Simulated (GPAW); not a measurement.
Set up this calculation in GPAW 26.7.0, as an ASE script.

```yaml
Task: single point
Functional: TB-mBJ
Potentials_or_basis: GPAW PAW data sets for LDA (gpaw-data 1.2.1)
Cutoff: 800 eV
Basis: pw
k_mesh: 6 × 6 × 6
Occupations: fermi-dirac, width 0.05 eV
Spin: no spin polarisation
Maxiter: 150
```

The system is ZrNbB2.

```
CELL_PARAMETERS angstrom
3.19297 0.00000 0.00000
0.00000 1.71343 4.59196
0.00000 -1.71343 4.59196
ATOMIC_POSITIONS crystal
Nb 0.50000 0.86177 0.86177
Zr 0.00000 0.14837 0.14837
B 0.00000 0.44188 0.44188
B 0.50000 0.54797 0.54797
```

The cell comes from a database or a generator and needn't be the stable form of this composition.

The input as run:

run.py

```python
from ase import Atoms
from ase.dft.bandgap import bandgap
from ase.io import write
from gpaw import GPAW, PW

atoms = Atoms(['Nb', 'Zr', 'B', 'B'],
              cell=[[3.192974, 0.0, 0.0],
                    [0.0, 1.713426, 4.591956],
                    [0.0, -1.713426, 4.591956]],
              scaled_positions=[[0.5, 0.861774, 0.861774],
                                [0.0, 0.148371, 0.148371],
                                [0.0, 0.44188, 0.44188],
                                [0.5, 0.547974, 0.547974]],
              pbc=True)

calc = GPAW(mode=PW(800),
            xc='TB09',
            kpts={'size': (6, 6, 6), 'gamma': True},
            occupations={'name': 'fermi-dirac', 'width': 0.05},
            nbands=31,
            convergence={'density': 1e-05, 'energy': 1e-05},
            eigensolver='cg',
            maxiter=150,
            txt='gpaw.txt')
atoms.calc = calc
energy = atoms.get_potential_energy()
calc.write('gs.gpw')
write('result.traj', atoms)
print('Fermi level:', round(calc.get_fermi_level(), 4), 'eV')
print(f'Gap: {bandgap(calc)[0]:.4f} eV, direct: {bandgap(calc, direct=True)[0]:.4f} eV')
```

Potentials or basis: GPAW PAW data sets for LDA (gpaw-data 1.2.1), pw.

Command:

```sh
$ OMP_NUM_THREADS=1 python run.py
```

It gave:

| Item | Value |
| --- | --- |
| Band gap on the k mesh | none (metal or under the smearing width) |

Caveat: a model potential gives levels but no total energy.

Wall time 8 min on 1 thread of Arm Neoverse V1, on a shared host, peak memory 0.5 GiB.
